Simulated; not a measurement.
# Ag on ScAl3 (111), part 3 of 4

This session takes ScAl3 and sets out to prepare the clean (111) slab, then compare the adsorption sites of Ag.

DFT PBE+D3(BJ), scalar-relativistic, plane waves, PAW. Earlier steps stand in the parts before.

**7. Ag at the hollow (nearest Al) site**

Contents of input.yaml:

```yaml
crystal:
  lattice:
    - [5.725880275, 0.0, 0.0]
    - [-2.8629401375, 4.9587577772, 0.0]
    - [0.0, 0.0, 26.012742501]
  atoms:
    - { symbol: Sc, position: [0.6666666667, 0.3333333333, 0.3267629317] }
    - { symbol: Al, position: [0.1666666667, 0.3333333333, 0.3267629317] }
    - { symbol: Al, position: [0.1666666667, 0.8333333333, 0.3267629317] }
    - { symbol: Al, position: [0.6666666667, 0.8333333333, 0.3267629317] }
    - { symbol: Sc, position: [0.3333333333, 0.6666666667, 0.4166258453] }
    - { symbol: Al, position: [0.8333333333, 0.6666666667, 0.4166258453] }
    - { symbol: Al, position: [0.8333333333, 0.1666666667, 0.4166258453] }
    - { symbol: Al, position: [0.3333333333, 0.1666666667, 0.4166258453] }
    - { symbol: Sc, position: [0.0, 0.0, 0.5064406174] }
    - { symbol: Al, position: [0.4968699664, -0.0062600673, 0.5088541878] }
    - { symbol: Al, position: [0.4968699664, 0.5031300336, 0.5088541878] }
    - { symbol: Al, position: [0.0062600673, 0.5031300336, 0.5088541878] }
    - { symbol: Sc, position: [0.6666666667, 0.3333333333, 0.5968074116] }
    - { symbol: Al, position: [0.1682508977, 0.3365017955, 0.6032941249] }
    - { symbol: Al, position: [0.1682508977, 0.8317491023, 0.6032941249] }
    - { symbol: Al, position: [0.6634982045, 0.8317491023, 0.6032941249] }
    - { symbol: Ag, position: [0.3343894874, 0.1671947437, 0.7001697234] }
basis:
  ecutwfc: 420
kpoints:
  mp_grid: { grid: [6, 6, 1] }
hamiltonian:
  xc: pbe
  dispersion: d3bj
scf:
  occupations: { method: gaussian, width: 0.1 }
output:
  forces: true
  eigenvalues: true
  write_density: true
  write_potential: true
  elf: true
  volumetric_format: npy
relax:
  adjacent_minimum: "off"
  f_tol: 0.03
  max_steps: 70
  constraints: [{ sites: [0, 1, 2, 3, 4, 5, 6, 7] }]
efield:
  axis: 3
  dipole_correction: true
  ramp_width: 0.04
```

The run is started by

```
$ dft run input.yaml --threads 2 --pin off --max-ram 5120MiB --backend cpu --events-out ev --progress --plain --runs-dir out
```

The log of the run:

```text
Warning: RAYON_NUM_THREADS=2 ignored (pool sized by the plan → 2); use --threads N
Engine: dft, x86_64-unknown-linux-gnu
Pseudopotentials: kind: paw
Pseudopotential: Sc, paw, valence charge 11, recommended cutoff 420 eV (normal), Sc.paw
Pseudopotential: Al, paw, valence charge 3, recommended cutoff 420 eV (normal), Al.paw
Pseudopotential: Ag, paw, valence charge 19, recommended cutoff 420 eV (normal), Ag.paw
Functional definition: PBE
  parameter kappa = 0.804
  parameter beta = 0.06672455060314922
  exchange = pbe_x(kappa = kappa, mu = beta*pi^2/3)
  correlation = pbe_c(beta = beta)
Crystal: 17 atoms, lattice volume = 738.586 Å³
Basis set: ecut = 420 eV, 14535 PW (Γ), exchange–correlation on 80×80×360 points (8 copies of the dense FFT grid, shifted against one another)
Bands: 67, of which v1, the nominal top of the filled ones, is band 50 counted from 1 (49 counted from 0)
Symmetry: 2 space group operations
Space group: Cm (ITA 8), of the structure as read, at distance tolerance 9.0e-5 Å
k-points: 13 of 36 (time reversal used)
Non-local potential: Sc, projectors of the file, l = 0: 3, l = 1: 2, l = 2: 3, l = 3: 1
Non-local potential: Al, projectors of the file, l = 0: 2, l = 1: 2, l = 2: 1
Non-local potential: Ag, projectors of the file, l = 0: 3, l = 1: 2, l = 2: 2, l = 3: 1
PAW form: soft (Blöchl's): semilocal exchange-correlation on the pseudo side does not see the compensation charge
PAW one-centre angular grid: Sc, 590 points (default); XC on 64 Gauss nodes
PAW one-centre angular grid: Al, 110 points (default); XC on 64 Gauss nodes
PAW one-centre angular grid: Ag, 590 points (default); XC on 64 Gauss nodes
Initial density: superposition of atomic densities (neutral atoms: chi_scale 0, normalization atom), corrected by the library's trained network
Initial wavefunctions: pseudopotential atomic-orbital guess
Functional: x = pbe(κ = 0.804, μ = 0.2195149727645171), c = pbe(β = 0.06672455060314922)
SCF iter   1: F=—  HF=-22590.753160 eV  |F-HF|=—  |Δ(HF+E_count)|=         —  Δρ=2.58e-3  dr2=6.58e-1  ethr=1.77e-3  p=0.164 e·Å  D=4.01e-2 V/Å  ΔV_dip=-1.04 eV  dr2_dipole=5.05e-1  V_vac-E_F(+/−)=3.19/4.23 eV  ⟨swp⟩=12.7  Hψ=5143  notcnv=0
efield: sawtooth ramp at fractional position 0.9935 (placed from the atoms, in the widest stretch of the axis that holds none; the zero of the levels goes with the place), width 0.0400; the density the first Hamiltonian is built on has a dipole p = 0.164 e·Å; the dipole correction subtracts the counter field D = 4.01e-2 V/Å, which shifts the + side's vacuum level by -1.04 eV against the − side's; the planar-averaged density in the ramp window peaks in size at 2.2e-5 e/Å³
preconditioner: auto → LDOS  [metal: Δε(μ)=0.008 eV  Ē_g=5.241 eV  σ=0.100 eV  W_gap=0.05  n_scr=94 (ndim 8)  ℏωp=10.5 eV  f_vac=0.507  D(μ)=9.46/eV (n_scr^D=54)  β→1.0]
SCF iter   2: F=—  HF=-22590.723245 eV  |F-HF|=—  |Δ(HF+E_count)|=   2.99e-2  Δρ=1.20e-3  dr2=3.69e-2  ethr=6.64e-4  p=0.094 e·Å  D=2.30e-2 V/Å  ΔV_dip=-0.60 eV  dr2_dipole=1.08e-2  V_vac-E_F(+/−)=3.62/4.22 eV  ⟨swp⟩=1.9  Hψ=1196  notcnv=0  defer=85
SCF iter   3: F=—  HF=-22590.722345 eV  |F-HF|=—  |Δ(HF+E_count)|=   9.00e-4  Δρ=7.88e-4  dr2=1.03e-2  ethr=3.73e-5  p=0.083 e·Å  D=2.04e-2 V/Å  ΔV_dip=-0.53 eV  dr2_dipole=1.83e-3  V_vac-E_F(+/−)=3.65/4.18 eV  ⟨swp⟩=2.0  Hψ=1309  notcnv=0  defer=85
SCF iter   4: F=—  HF=-22590.720345 eV  |F-HF|=—  |Δ(HF+E_count)|=   2.00e-3  Δρ=1.82e-4  dr2=4.80e-4  ethr=1.05e-5  p=0.076 e·Å  D=1.87e-2 V/Å  ΔV_dip=-0.49 eV  dr2_dipole=5.02e-5  V_vac-E_F(+/−)=3.70/4.18 eV  ⟨swp⟩=2.2  Hψ=1479  notcnv=0  defer=50
SCF iter   5: F=—  HF=-22590.720272 eV  |F-HF|=—  |Δ(HF+E_count)|=   7.32e-5  Δρ=5.15e-5  dr2=3.75e-5  ethr=4.85e-7  p=0.074 e·Å  D=1.81e-2 V/Å  ΔV_dip=-0.47 eV  dr2_dipole=3.34e-6  V_vac-E_F(+/−)=3.71/4.18 eV  ⟨swp⟩=3.0  Hψ=1576  notcnv=0  defer=39
SCF iter   6: F=-22590.720274 eV  HF=-22590.720278 eV  |F-HF|=3.77e-6  |Δ(HF+E_count)|=   5.52e-6  Δρ=3.13e-5  dr2=7.32e-6  ethr=2.27e-8  p=0.072 e·Å  D=1.77e-2 V/Å  ΔV_dip=-0.46 eV  dr2_dipole=3.09e-7  V_vac-E_F(+/−)=3.72/4.18 eV  ⟨swp⟩=26.7  Hψ=9997  notcnv=0
SCF 1 converged in 6 iterations: F = -22590.720274 eV  dr2 = 7.32e-6
relax step   1: F+E_penalty+E_count = -22590.72027394 eV  Δ(F+E_penalty+E_count) = +0.000e0 eV  max|allowed force component| = 1.259e0 eV/Å  Δτ_max = 0.0000 Å  (6 SCF iters, dr2 threshold 2.25e-5 eV, accepted)
[... from here on, the SCF cycles and remarks between the steps are left out ...]
relax step   2: F+E_penalty+E_count = -22590.96097342 eV  Δ(F+E_penalty+E_count) = -2.407e-1 eV  max|allowed force component| = 1.018e0 eV/Å  Δτ_max = 0.1947 Å  (5 SCF iters, dr2 threshold 9.91e-5 eV, accepted)
relax step   3: F+E_penalty+E_count = -22591.12674254 eV  Δ(F+E_penalty+E_count) = -1.658e-1 eV  max|allowed force component| = 3.450e-1 eV/Å  Δτ_max = 0.1950 Å  (6 SCF iters, dr2 threshold 6.48e-5 eV, accepted)
relax step   4: F+E_penalty+E_count = -22591.16438855 eV  Δ(F+E_penalty+E_count) = -3.765e-2 eV  max|allowed force component| = 1.715e-1 eV/Å  Δτ_max = 0.1942 Å  (6 SCF iters, dr2 threshold 1.37e-5 eV, accepted)
relax step   5: F+E_penalty+E_count = -22591.17606541 eV  Δ(F+E_penalty+E_count) = -1.168e-2 eV  max|allowed force component| = 9.139e-2 eV/Å  Δτ_max = 0.1186 Å  (6 SCF iters, dr2 threshold 3.38e-6 eV, accepted)
relax step   6: F+E_penalty+E_count = -22591.18538615 eV  Δ(F+E_penalty+E_count) = -9.321e-3 eV  max|allowed force component| = 5.129e-2 eV/Å  Δτ_max = 0.1833 Å  (8 SCF iters, dr2 threshold 2.06e-6 eV, accepted)
relax step   7: F+E_penalty+E_count = -22591.18965011 eV  Δ(F+E_penalty+E_count) = -4.264e-3 eV  max|allowed force component| = 8.005e-2 eV/Å  Δτ_max = 0.1611 Å  (10 SCF iters, accepted)
relax step   8: F+E_penalty+E_count = -22591.19672185 eV  Δ(F+E_penalty+E_count) = -7.072e-3 eV  max|allowed force component| = 1.364e-1 eV/Å  Δτ_max = 0.1772 Å  (8 SCF iters, dr2 threshold 2.02e-6 eV, accepted)
relax step   9: F+E_penalty+E_count = -22591.21532372 eV  Δ(F+E_penalty+E_count) = -1.860e-2 eV  max|allowed force component| = 1.009e-1 eV/Å  Δτ_max = 0.1965 Å  (6 SCF iters, dr2 threshold 1.86e-5 eV, accepted)
relax step  10: F+E_penalty+E_count = -22591.23947250 eV  Δ(F+E_penalty+E_count) = -2.415e-2 eV  max|allowed force component| = 9.885e-2 eV/Å  Δτ_max = 0.1965 Å  (7 SCF iters, dr2 threshold 5.57e-6 eV, accepted)
relax step  11: F+E_penalty+E_count = -22591.26515300 eV  Δ(F+E_penalty+E_count) = -2.568e-2 eV  max|allowed force component| = 7.178e-2 eV/Å  Δτ_max = 0.1969 Å  (7 SCF iters, dr2 threshold 5.34e-6 eV, accepted)
relax step  12: F+E_penalty+E_count = -22591.27754648 eV  Δ(F+E_penalty+E_count) = -1.239e-2 eV  max|allowed force component| = 1.768e-1 eV/Å  Δτ_max = 0.1960 Å  (9 SCF iters, dr2 threshold 2.72e-6 eV, accepted)
relax step  13: F+E_penalty+E_count = -22591.28079608 eV  Δ(F+E_penalty+E_count) = -3.250e-3 eV  max|allowed force component| = 1.615e-2 eV/Å  Δτ_max = 0.0547 Å  (4 SCF iters, dr2 threshold 1.65e-5 eV, accepted)
relax step  14: F+E_penalty+E_count = -22591.28080566 eV  Δ(F+E_penalty+E_count) = -9.581e-6 eV  max|allowed force component| = 1.580e-2 eV/Å  Δτ_max = 0.0000 Å  (5 SCF iters, accepted)
relax step  15: F+E_penalty+E_count = -22591.28068508 eV  Δ(F+E_penalty+E_count) = +1.206e-4 eV  max|allowed force component| = 3.895e-2 eV/Å  Δτ_max = 0.0320 Å  (6 SCF iters, rejected (line search))
relax step  16: F+E_penalty+E_count = -22591.28094536 eV  Δ(F+E_penalty+E_count) = -1.397e-4 eV  max|allowed force component| = 6.199e-3 eV/Å  Δτ_max = 0.0158 Å  (6 SCF iters, accepted)
WARN: The input density's exchange-correlation potential varies sharply where the density is thin. Do not read a vacuum level from v_tot or v_xc, or from such a field of the output density. On a cell that repeats whose density bears no net charge and no dipole along the vacuum's axis use v_es (v_loc + v_h of the components); under efield.dipole_correction with no amplitude use v_es + v_field, which holds any external_charges[].barrier, or the levels of the report's work_function block, which leave it out; under a non-zero efield.amplitude the vacuum is tilted and has no level; on a cell that repeats and bears such a dipole with no correction it is tilted too, and efield.dipole_correction with no amplitude gives each side of its ramp a level where efield: is served; in a cell that repeats whose density bears a net charge (total_charge, or a fill off its count) it is curved and has none; of a slab under crystal.periodic whose density bears no net charge use v_es, which has a level on each side, short of where the two are joined; of another it falls or rises all the way out and has none; of a slab beside external_charges read slab_vacuum_level instead, which it has where they leave it neutral. The grid or the basis barely resolves most such structure, and the values can differ between equally converged runs; as a rule a tighter scf.convergence.dr2_threshold does not remove it. Where the density itself ripples (under the LDA too) a higher basis.ecutwfc lessens it. The files hold the spikes' plane waves up to the density's cutoff. Files: v_tot and the like, and their columns of v_z.tsv (output.write_potential); v_xc and the like, and their columns of v_comp_z.tsv (output.write_potential_components); where files of the output density stand in their place, no point of their own thin density is over the threshold below, and this is of outcome.potential() and, of a run that writes arrays (npy), the arrays of these names. Measured: with its Gaussian average of σ = 0.25 Å subtracted twice, the exchange-correlation potential is over 0.1 eV at 1 of the grid points where the equally averaged density (valence and model cores) is under 1e-3 e/Å³, and 0.121 eV at the most among them, at an averaged density of 2.6e-7 e/Å³. See output.write_potential in the manual, Limitations
SCF converged after 6 iterations
Free energy (F): -22591.280945 eV
Harris-Foulkes:  -22591.280945 eV  (|F-HF|=1.55e-8)
Internal energy: -22591.233539 eV  (E = F + TS)
E sigma→0 (E₀):  -22591.257242 eV
Entropy (-TS):   -0.047407 eV (-2.789 meV/atom)
Fermi energy:    1.341427 eV
Dipole field:    D = 0.010248 V/Å  (p = 0.041828 e·Å, saw-weighted, corrected)
Work function:   Φ+ = 3.8938 eV   Φ− = 4.1603 eV
Levels:          The Fermi level and band energies are counted from a zero that moves with the ramp; work functions are not
--- Per-component energies (eV) ---
  E_band       = -1655.389618
  E_kinetic    = 1852.859475
  E_local      = -51691.323485  (includes V_loc(G=0)·N_el)
  E_nonlocal   = 541.375411
  E_hartree    = 24833.341129
  E_xc         = -1079.473976
  E_vxc        = -1099.394201  (∫ρ·V_xc dr)
  E_paw        = -13336.435880  (= ΣΔE_a)
  E_vpaw       = -925.853994  (= ΣTr[D̂ρ^β])
  E_aug_tail   = 0.000326  (compensation charges beyond the density's cutoff)
  E_efield     = 0.000214  (sawtooth field / dipole correction)
  E_vefield    = 0.268122  (∫n·V_field dr)
  E_ewald      = 16293.471873
  E_disp       = -5.048626  (pairwise vdW)
  E_smearing   = -0.047407  (= −TS)
  E_closure    = 0.000000  (closes the sum)
  Σ components = -22591.280945   (vs F -22591.280945, Δ=0.00e0)
--- Forces (eV/Å), atoms counted from 1 ---
  atom   1  Sc     0.00024701     0.00014261     0.30113039
  atom   2  Al    -0.00034773    -0.34513648    -0.41407492
  atom   3  Al    -0.29907083     0.17226710    -0.41407492
  atom   4  Al     0.29913669     0.17270665    -0.41402740
  atom   5  Sc     0.00121162     0.00069953     0.91868003
  atom   6  Al     0.00066442     0.16357347     0.00814975
  atom   7  Al     0.14199099    -0.08121132     0.00814975
  atom   8  Al    -0.14031999    -0.08101378     0.00810875
  atom   9  Sc     0.00026356     0.00015217    -0.00076198
  atom  10  Al    -0.00011585     0.00016070    -0.00045329
  atom  11  Al     0.00008124    -0.00018068    -0.00045329
  atom  12  Al    -0.00064847    -0.00037440    -0.00016981
  atom  13  Sc    -0.00026898    -0.00015530     0.00060226
  atom  14  Al    -0.00036850     0.00063539    -0.00206394
  atom  15  Al     0.00036602    -0.00063683    -0.00206394
  atom  16  Al    -0.00145668    -0.00084101    -0.00281835
  atom  17  Ag    -0.00139586    -0.00080590     0.00619890
  max |Σ_I F_I| component: 5.80e-5 eV/Å
--- Band table (eV; the first three rows and the last of 13) ---
  k-point 0: bands = ["-90.7751", "-54.3331", "-54.2236", "-54.2232", "-47.8780", "-47.7592", "-47.5995", "-47.4785", "-26.6715", "-26.5701", "-26.5006", "-26.5003", "-26.3820", "-26.3819", "-26.3398", "-26.3039", "-26.3038", "-26.2138", "-26.2137", "-26.1478", "-8.2411", "-7.3151", "-5.9199", "-4.3864", "-3.7185", "-3.7165", "-3.4488", "-3.1626", "-3.1624", "-3.0690", "-3.0688", "-2.6828", "-2.6824", "-2.5852", "-2.0167", "-1.9469", "-1.9468", "-1.7432", "-1.3326", "-1.3322", "-0.9733", "-0.7329", "-0.7325", "-0.5881", "-0.1755", "-0.0830", "-0.0829", "1.2999", "1.3002", "1.4790", "1.4912", "1.4916", "2.0816", "2.0817", "2.1625", "2.1627", "2.7766", "2.9440", "3.1713", "3.2603", "3.2603", "3.4627", "3.5774", "3.8637", "3.9435", "3.9444", "4.4351"]
[... 3 lines left out ...]
--- Relaxed structure (16 steps of the walk, 15 accepted, 0 SCFs on fresh bases) ---
  F+E_penalty+E_count = -22591.28094536 eV   max|allowed force component| = 6.199e-3 eV/Å
  atoms:
    - { symbol: Sc, position: [0.6666666667, 0.3333333333499999, 0.32676293170000004] }
    - { symbol: Al, position: [0.1666666667, 0.3333333333499999, 0.32676293170000004] }
    - { symbol: Al, position: [0.16666666670000005, 0.8333333333500001, 0.32676293170000004] }
    - { symbol: Al, position: [0.6666666667000001, 0.83333333335, 0.32676293170000004] }
    - { symbol: Sc, position: [0.3333333333, 0.6666666666500002, 0.4166258453000001] }
    - { symbol: Al, position: [0.8333333333000001, 0.6666666666500002, 0.4166258453000001] }
    - { symbol: Al, position: [0.8333333333, 0.16666666665000002, 0.4166258453000001] }
    - { symbol: Al, position: [0.33333333330000003, 0.16666666665, 0.4166258453000001] }
    - { symbol: Sc, position: [0.00016533362741003127, 8.266681370497516e-5, 0.5065780241711999] }
    - { symbol: Al, position: [0.4996348064913186, -0.0010123559069493272, 0.5085006481601898] }
    - { symbol: Al, position: [0.49963480649131864, 0.500647162398268, 0.5085006481601898] }
    - { symbol: Al, position: [0.0012149045985921092, 0.500607452299296, 0.5084857221032524] }
    - { symbol: Sc, position: [0.6669582509472519, 0.333479125473626, 0.5994694515150312] }
    - { symbol: Al, position: [0.17216041446781194, 0.34387477129819244, 0.600381330204656] }
    - { symbol: Al, position: [0.17216041446781213, 0.82828564316962, 0.600381330204656] }
    - { symbol: Al, position: [0.6568635482748886, 0.8284317741374442, 0.6004518877829997] }
    - { symbol: Ag, position: [0.0010803093708418652, 0.0005401546854208275, 0.6744499017353757] }
```

Wall time 20 min (2 threads of Intel Xeon at 2.50GHz (Skylake/Cascade Lake), shared host); peak memory 1.4 GiB.

Step by step:

| step | E - E(step 1) (eV/cell) | largest force component (eV/Å) |
| --- | --- | --- |
| 1 | 0.0000 | 1.2590 |
| 2 | -0.2407 | 1.0180 |
| 3 | -0.4065 | 0.3450 |
| 4 | -0.4441 | 0.1715 |
| 5 | -0.4558 | 0.0914 |
| 6 | -0.4651 | 0.0513 |
| 7 | -0.4694 | 0.0800 |
| 8 | -0.4764 | 0.1364 |
| 9 | -0.4951 | 0.1009 |
| 10 | -0.5192 | 0.0988 |
| 11 | -0.5449 | 0.0718 |
| 12 | -0.5573 | 0.1768 |
| 13 | -0.5605 | 0.0161 |
| 14 | -0.5605 | 0.0158 |
| 15 | -0.5604 | 0.0389 |
| 16 | -0.5607 | 0.0062 |

Step 1 is the start. Step 15 was tried and not accepted.

From the log: work function 3.89 eV (top face), 4.16 eV (bottom face); dipole along +c 0.042 e·Å per cell.

Plane-averaged electrostatic potential energy of an electron across the slab, counted from the Fermi level:

(z (Å), V (eV)): (2.60, 4.16), (2.89, 4.16), (3.47, 4.16), (3.76, 4.16), (4.34, 4.16), (4.62, 4.16), (5.20, 4.14), (5.49, 4.13), (6.07, 4.02), (6.36, 3.88), (6.94, 3.01), (7.23, 1.88), (7.80, -4.12), (8.09, -7.64), (8.67, -9.20), (8.96, -7.22), (9.54, -0.87), (9.83, -1.01), (10.12, -4.04), (10.69, -9.52), (10.98, -9.53), (11.56, -4.02), (11.85, -0.91), (12.43, -3.20), (12.72, -7.10), (13.30, -9.62), (13.58, -8.01), (14.16, -1.30), (14.45, -0.25), (15.03, -5.89), (15.32, -8.74), (15.90, -8.68), (16.19, -5.98), (16.47, -2.21), (17.05, -0.13), (17.34, -0.42), (17.92, 0.40), (18.21, 1.65), (18.79, 3.44), (19.08, 3.68), (19.65, 3.84), (19.94, 3.87), (20.52, 3.89), (20.81, 3.89), (21.39, 3.89), (21.68, 3.89), (22.26, 3.89), (22.54, 3.89), (23.12, 3.89), (23.41, 3.89)

Density in a lattice plane of the grid's cell (edges 5.73 and 26.01 Å, at 0.000 of the third edge), which holds Sc and Al and Ag.

Values in e/Å³, 12 rows by 6 columns:
```
 0.00  0.00  0.00  0.00  0.00  0.00
 0.00  0.00  0.00  0.00  0.00  0.00
 0.01  0.01  0.00  0.00  0.00  0.01
17.85  0.81  0.06  0.03  0.06  0.77
 0.16  0.20  0.22  0.20  0.22  0.20
 7.23  0.47  0.22  0.07  0.22  0.47
 0.18  0.22  0.22  0.18  0.22  0.22
 0.15  0.22  0.23  0.18  0.23  0.22
 0.01  0.01  0.02  0.01  0.02  0.01
 0.00  0.00  0.00  0.00  0.00  0.00
 0.00  0.00  0.00  0.00  0.00  0.00
 0.00  0.00  0.00  0.00  0.00  0.00
```
Columns run along the first of these edges and rows up along the second, over one cell in 6 and 12 even steps from the bottom left corner. Atoms in the plane (fractional): Sc at (0.00, 0.51), Al at (0.50, 0.51), Ag at (0.00, 0.67).

ELF in the same plane.

Ten even steps from '0' (0.00) to '9' (0.82):
```
000000
000000
000000
000000
000000
621012
636563
478887
137873
127272
478787
367676
367576
599899
024342
000000
000000
000000
000000
000000
```
Columns run along the first of these edges and rows up along the second, over one cell in 6 and 20 even steps from the bottom left corner. Atoms in the plane (fractional): Sc at (0.00, 0.51), Al at (0.50, 0.51), Ag at (0.00, 0.67).

Both are smooth fields of the valence electrons: close to the nuclei they are not physical.

The highest ELF values outside the cores: 0.83 beside Al, off the lines to its neighbours, 1.1 Å from Al; 0.82 on the Al–Al line, 1.3 Å from Al.

(Continued in part 4 of 4.)
